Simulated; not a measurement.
**BClH4SSi: a spread of methods and bases**

Aim: run BClH4SSi under a spread of inputs, and see what each costs and gives.

Method: the settings change from run to run; program: unnamed code, Gaussian basis.

### Step 1. The molecule

An earlier PBE0-D4 in a triple-zeta def2 set relaxation fixed the geometry.

SMILES `S[SiH2]BCl`, 8 atoms, charge 0, spin multiplicity 1.

Atoms are counted from 1 here; the program's logs count them from 0.

Bond lengths: S1–Si2 2.153 Å, S1–H5 1.344 Å, Si2–B3 2.008 Å, Si2–H6 1.485 Å, Si2–H7 1.487 Å, B3–Cl4 1.743 Å, B3–H8 1.193 Å. Angles: Si2–S1–H5 94.3°, S1–Si2–B3 102.6°, S1–Si2–H6 104.2°, S1–Si2–H7 111.7°, B3–Si2–H6 113.9°, B3–Si2–H7 114.0°, H6–Si2–H7 109.7°, Si2–B3–Cl4 119.0°, Si2–B3–H8 124.2°, Cl4–B3–H8 116.5°.

Geometry (Å):

```
S    -1.4608    1.4707    0.0021
Si    0.4944    0.6437    0.3584
B     0.1877   -1.3263    0.1215
Cl    0.2434   -2.0043   -1.4830
H    -1.5565    0.9701   -1.2418
H     0.8096    1.0411    1.7539
H     1.5091    1.2140   -0.5672
H    -0.1347   -2.0660    1.0003
```

### Step 2. wPBEh/aug-cc-pVTZ

Set apart from the defaults: coordinates scaled by 1.05, a point charge of -1.00 e beside it, high accuracy.

Input file in.yaml:

```yaml
crystal:
  periodic: [false, false, false]
  atoms:
    - {symbol: S, position_ang: [-1.533794, 1.544216, 0.002237]}
    - {symbol: Si, position_ang: [0.519074, 0.675853, 0.376292]}
    - {symbol: B, position_ang: [0.197134, -1.392599, 0.127613]}
    - {symbol: Cl, position_ang: [0.255549, -2.104536, -1.557183]}
    - {symbol: H, position_ang: [-1.634336, 1.018627, -1.303938]}
    - {symbol: H, position_ang: [0.850058, 1.093178, 1.841603]}
    - {symbol: H, position_ang: [1.584550, 1.274668, -0.595594]}
    - {symbol: H, position_ang: [-0.141424, -2.169256, 1.050276]}
basis:
  gaussian: {orbitals: aug-cc-pVTZ, point_charges: [{charge: -1.00, position_ang: [6.040, 0.983, -0.295]}]}
hamiltonian: {xc: {name: wPBEh}}
accuracy: high
```

On the command line:

```console
> dft run in.yaml --threads 2 --pin off --events-out ev --progress --plain --max-ram 4352MiB
```

The program printed:

```text
Functional definition: wPBEh
  name "wPBEh"
  cite "Heyd, Scuseria & Ernzerhof, J. Chem. Phys. 118, 8207 (2003) doi:10.1063/1.1564060"
  cite "Krukau, Vydrov, Izmaylov & Scuseria, J. Chem. Phys. 125, 224106 (2006) doi:10.1063/1.2404663"
  cite "Heyd & Scuseria, J. Chem. Phys. 120, 7274 (2004) doi:10.1063/1.1668634"
  cite "Ernzerhof & Perdew, J. Chem. Phys. 109, 3313 (1998) doi:10.1063/1.476928"
  cite "Perdew, Burke & Ernzerhof, Phys. Rev. Lett. 77, 3865 (1996) doi:10.1103/PhysRevLett.77.3865"
  parent pbe
  parameter a = 0.25
  parameter omega = 0.11/bohr
  exchange = wpbe_x - a*pbe_x_sr(omega) + a*exact_x_sr(omega)
  correlation = pbe_c
4399 factors; integrals over basis functions are off by at most 4.2e-9 eV
181 factors; integrals over basis functions are off by at most 1.9e-9 eV
mean field evaluation 1: about -31967.2098 eV, gradient 2.1e1 eV
mean field evaluation 2: about -31966.9533 eV, gradient 2.4e1 eV
mean field evaluation 4: about -31968.7361 eV, gradient 1.4e0 eV
mean field evaluation 8: about -31968.8984 eV, gradient 2.5e-1 eV
mean field evaluation 16: about -31968.8986 eV, gradient 3.0e-5 eV
mean field -31968.89863544 eV, -1174.8353555545 hartree, gradient 4.8e-8 eV, S^2 0.000000; 0 other end points of the search recorded, 0 dependent functions left out
reference -31968.89864315 eV, -1174.8353558379 hartree; 28, 28 occupied and 260, 260 virtual orbitals, 4399 factors
Total energy: -31968.89864315 eV, -1174.8353558379 hartree
```

Wall time 30 s (2 threads of AMD EPYC 9R14, shared host); peak memory 2.7 GiB.

### Step 3. LC-wPBE/def2-mTZVPP

Input file in.yaml:

```yaml
crystal:
  periodic: [false, false, false]
  atoms:
    - {symbol: S, position_ang: [-1.460757, 1.470682, 0.002130]}
    - {symbol: Si, position_ang: [0.494356, 0.643669, 0.358373]}
    - {symbol: B, position_ang: [0.187747, -1.326284, 0.121536]}
    - {symbol: Cl, position_ang: [0.243380, -2.004320, -1.483032]}
    - {symbol: H, position_ang: [-1.556511, 0.970120, -1.241846]}
    - {symbol: H, position_ang: [0.809579, 1.041122, 1.753907]}
    - {symbol: H, position_ang: [1.509095, 1.213969, -0.567233]}
    - {symbol: H, position_ang: [-0.134690, -2.065958, 1.000263]}
basis:
  gaussian: {orbitals: def2-mTZVPP}
hamiltonian: {xc: {name: LC-wPBE}}
```

Launched as before.

The program printed, cut to the lines that bear on the results:

```text
Functional definition: LC-wPBE
  name "LC-wPBE"
  cite "Vydrov & Scuseria, J. Chem. Phys. 125, 234109 (2006) doi:10.1063/1.2409292"
  cite "Heyd & Scuseria, J. Chem. Phys. 120, 7274 (2004) doi:10.1063/1.1668634"
  cite "Ernzerhof & Perdew, J. Chem. Phys. 109, 3313 (1998) doi:10.1063/1.476928"
  cite "Perdew, Burke & Ernzerhof, Phys. Rev. Lett. 77, 3865 (1996) doi:10.1103/PhysRevLett.77.3865"
  parent pbe
[...]
1160 factors; their error is unknown
437 factors; integrals over basis functions are off by at most 1.5e-5 eV
[...]
mean field -31969.39734594 eV, -1174.8536828275 hartree, gradient 2.3e-5 eV, S^2 0.000000; 0 other end points of the search recorded, 0 dependent functions left out
reference -31969.39734595 eV, -1174.8536828278 hartree; 28, 28 occupied and 92, 92 virtual orbitals, 1160 factors
Total energy: -31969.39734595 eV, -1174.8536828278 hartree
```

It took 1.6 s on 2 threads of AMD EPYC 9R14, shared host.

### Step 4. BLYP/cc-pVDZ

Options: relativity set to none, high accuracy.

Edit in.yaml of step 3 so:

```diff
@@ -12,3 +12,5 @@
 basis:
-  gaussian: {orbitals: def2-mTZVPP}
-hamiltonian: {xc: {name: LC-wPBE}}
+  gaussian: {orbitals: cc-pVDZ}
+hamiltonian: {xc: {name: BLYP}, pseudopotentials: {relativity: none}}
+accuracy: high
+output: {forces: true}
```

Same command.

The program printed, cut to the lines that bear on the results:

```text
Functional definition: BLYP
  name "BLYP"
  cite "Becke, Phys. Rev. A 38, 3098 (1988) doi:10.1103/PhysRevA.38.3098"
  cite "Lee, Yang & Parr, Phys. Rev. B 37, 785 (1988) doi:10.1103/PhysRevB.37.785"
[...]
2062 factors; integrals over basis functions are off by at most 3.8e-9 eV
[...]
mean field -31977.19117495 eV, -1175.1401007606 hartree, gradient 8.2e-8 eV, S^2 0.000000; 0 other end points of the search recorded, 0 dependent functions left out
[...]
reference -31977.19123243 eV, -1175.1401028731 hartree; 28, 28 occupied and 60, 60 virtual orbitals, 2062 factors
Total energy: -31977.19123243 eV, -1175.1401028731 hartree
Atom 0 at    -1.460757     1.470682     0.002130 Å, force    -0.763813     0.610800     0.463343 eV/Å
Atom 1 at     0.494356     0.643669     0.358373 Å, force     0.542061    -0.340113     0.112943 eV/Å
Atom 2 at     0.187747    -1.326284     0.121536 Å, force     0.071730     0.315496     0.461273 eV/Å
Atom 3 at     0.243380    -2.004320    -1.483032 Å, force     0.029368    -0.405137    -0.833496 eV/Å
Atom 4 at    -1.556511     0.970120    -1.241846 Å, force    -0.078909    -0.220078    -0.612798 eV/Å
Atom 5 at     0.809579     1.041122     1.753907 Å, force     0.065884     0.112078     0.315667 eV/Å
Atom 6 at     1.509095     1.213969    -0.567233 Å, force     0.248823     0.158280    -0.209618 eV/Å
Atom 7 at    -0.134690    -2.065958     1.000263 Å, force    -0.115144    -0.231326     0.302685 eV/Å
Dipole moment:     0.109009    -0.079995    -0.066121 e Å
```

It took 3.8 s on 2 threads of AMD EPYC 9R14, shared host.

Largest force 1.082 eV/Å, dipole 0.72 D.

### Step 5. MP2/STO-3G

Options: unrestricted orbitals, atoms shaken by 0.15 Å, finite nuclei, the search for lower states set to full.

Input file in.yaml:

```yaml
crystal:
  periodic: [false, false, false]
  atoms:
    - {symbol: S, position_ang: [-1.730619, 1.698810, -0.084976]}
    - {symbol: Si, position_ang: [0.515217, 0.860383, 0.294195]}
    - {symbol: B, position_ang: [0.014774, -1.348868, 0.104801]}
    - {symbol: Cl, position_ang: [0.396376, -1.816300, -1.459475]}
    - {symbol: H, position_ang: [-1.583372, 1.029561, -1.382901]}
    - {symbol: H, position_ang: [0.742003, 1.145494, 1.881056]}
    - {symbol: H, position_ang: [1.593520, 0.994312, -0.551731]}
    - {symbol: H, position_ang: [0.072235, -1.972678, 0.963977]}
basis:
  gaussian: {orbitals: STO-3G, nuclear_model: gaussian}
magnetization: {spin_polarized: true, initial_magnetization: 0}
hamiltonian: {xc: {name: HF}}
correlation: {method: mp2}
scf: {lower_state_search: full}
output: {forces: true}
```

The command is unchanged.

The program printed, cut to the lines that bear on the results:

```text
Functional definition: HF
  name "HF"
  cite "Fock, Z. Phys. 61, 126 (1930) doi:10.1007/BF01340294"
  parent pbe
[...]
409 factors; integrals over basis functions are off by at most 6.2e-5 eV
[...]
mean field -31564.53682837 eV, -1159.9753332312 hartree, gradient 2.8e-6 eV, S^2 0.000000; 2 other end points of the search recorded, 0 dependent functions left out
16 core orbitals not correlated: weight in the atoms' cores, before any rotation towards them, 1.000 or more for the frozen orbitals, at most 0.000 for the correlated occupied ones
reference -31564.53682837 eV, -1159.9753332312 hartree; 12, 12 occupied and 8, 8 virtual orbitals, 409 factors
second order -3.21088530 eV of doubles, -0.00000000 eV of singles
[...]
Total energy: -31567.74771367 eV, -1160.0933310895 hartree
Atom 0 at    -1.730619     1.698810    -0.084976 Å, force     4.270258    -2.278319    -2.515252 eV/Å
Atom 1 at     0.515217     0.860383     0.294195 Å, force    -6.621355    -2.884412     4.929181 eV/Å
Atom 2 at     0.014774    -1.348868     0.104801 Å, force     2.055891     8.478254    -0.061882 eV/Å
Atom 3 at     0.396376    -1.816300    -1.459475 Å, force     0.166570    -2.048312    -3.557872 eV/Å
Atom 4 at    -1.583372     1.029561    -1.382901 Å, force    -0.751175     1.468217     2.440485 eV/Å
Atom 5 at     0.742003     1.145494     1.881056 Å, force     0.045815    -0.317430    -3.592667 eV/Å
Atom 6 at     1.593520     0.994312    -0.551731 Å, force     1.491177     0.989151    -1.177623 eV/Å
Atom 7 at     0.072235    -1.972678     0.963977 Å, force    -0.657182    -3.407149     3.535630 eV/Å
Dipole moment:     0.110864     0.074133     0.058976 e Å
```

It took 0.55 s on 2 threads of AMD EPYC 9R14, shared host.

Largest force 8.744 eV/Å, dipole 0.70 D, ⟨S²⟩ 0.000.

### Step 6. B3LYP/def2-TZVP

Set apart from the defaults: D4 dispersion, high accuracy, the search for lower states set to off.

Input file in.yaml:

```yaml
crystal:
  periodic: [false, false, false]
  atoms:
    - {symbol: S, position_ang: [-1.460757, 1.470682, 0.002130]}
    - {symbol: Si, position_ang: [0.494356, 0.643669, 0.358373]}
    - {symbol: B, position_ang: [0.187747, -1.326284, 0.121536]}
    - {symbol: Cl, position_ang: [0.243380, -2.004320, -1.483032]}
    - {symbol: H, position_ang: [-1.556511, 0.970120, -1.241846]}
    - {symbol: H, position_ang: [0.809579, 1.041122, 1.753907]}
    - {symbol: H, position_ang: [1.509095, 1.213969, -0.567233]}
    - {symbol: H, position_ang: [-0.134690, -2.065958, 1.000263]}
basis:
  gaussian: {orbitals: def2-TZVP}
hamiltonian: {xc: {name: B3LYP}, dispersion: d4}
accuracy: high
scf: {lower_state_search: off}
output: {forces: true}
```

Launched as before.

The program printed, cut to the lines that bear on the results:

```text
Functional definition: B3LYP
  name "B3LYP"
  cite "Stephens, Devlin, Chabalowski & Frisch, J. Phys. Chem. 98, 11623 (1994) doi:10.1021/j100096a001"
  cite "Becke, Phys. Rev. A 38, 3098 (1988) doi:10.1103/PhysRevA.38.3098"
  cite "Lee, Yang & Parr, Phys. Rev. B 37, 785 (1988) doi:10.1103/PhysRevB.37.785"
  cite "Vosko, Wilk & Nusair, Can. J. Phys. 58, 1200 (1980) doi:10.1139/p80-159"
[...]
2917 factors; integrals over basis functions are off by at most 4.7e-9 eV
[...]
mean field -31981.14344219 eV, -1175.2853439028 hartree, gradient 2.9e-8 eV, S^2 0.000000; 0 other end points of the search recorded, 0 dependent functions left out
[...]
reference -31981.14348516 eV, -1175.2853454821 hartree; 28, 28 occupied and 138, 138 virtual orbitals, 2917 factors
Total energy: -31981.48687744 eV, -1175.2979649154 hartree
Atom 0 at    -1.460757     1.470682     0.002130 Å, force    -0.161047     0.080338    -0.032051 eV/Å
Atom 1 at     0.494356     0.643669     0.358373 Å, force     0.224570    -0.026477     0.089502 eV/Å
Atom 2 at     0.187747    -1.326284     0.121536 Å, force    -0.010315     0.012754     0.262957 eV/Å
Atom 3 at     0.243380    -2.004320    -1.483032 Å, force     0.003090    -0.094810    -0.199038 eV/Å
Atom 4 at    -1.556511     0.970120    -1.241846 Å, force    -0.028969     0.007696    -0.021750 eV/Å
Atom 5 at     0.809579     1.041122     1.753907 Å, force    -0.007167    -0.019140    -0.076187 eV/Å
Atom 6 at     1.509095     1.213969    -0.567233 Å, force    -0.050397    -0.036554     0.054273 eV/Å
Atom 7 at    -0.134690    -2.065958     1.000263 Å, force     0.030235     0.076192    -0.077706 eV/Å
Dipole moment:     0.136992    -0.085765    -0.023450 e Å
Checks for a lower state left out: stability, starts, cluster_reference, orbital_swaps, neighbouring_geometries, increment
```

Wall time 9 s (2 threads of AMD EPYC 9R14, shared host); peak memory 0.69 GiB.

Largest force 0.263 eV/Å, dipole 0.78 D.

[end of part 1 of 2]
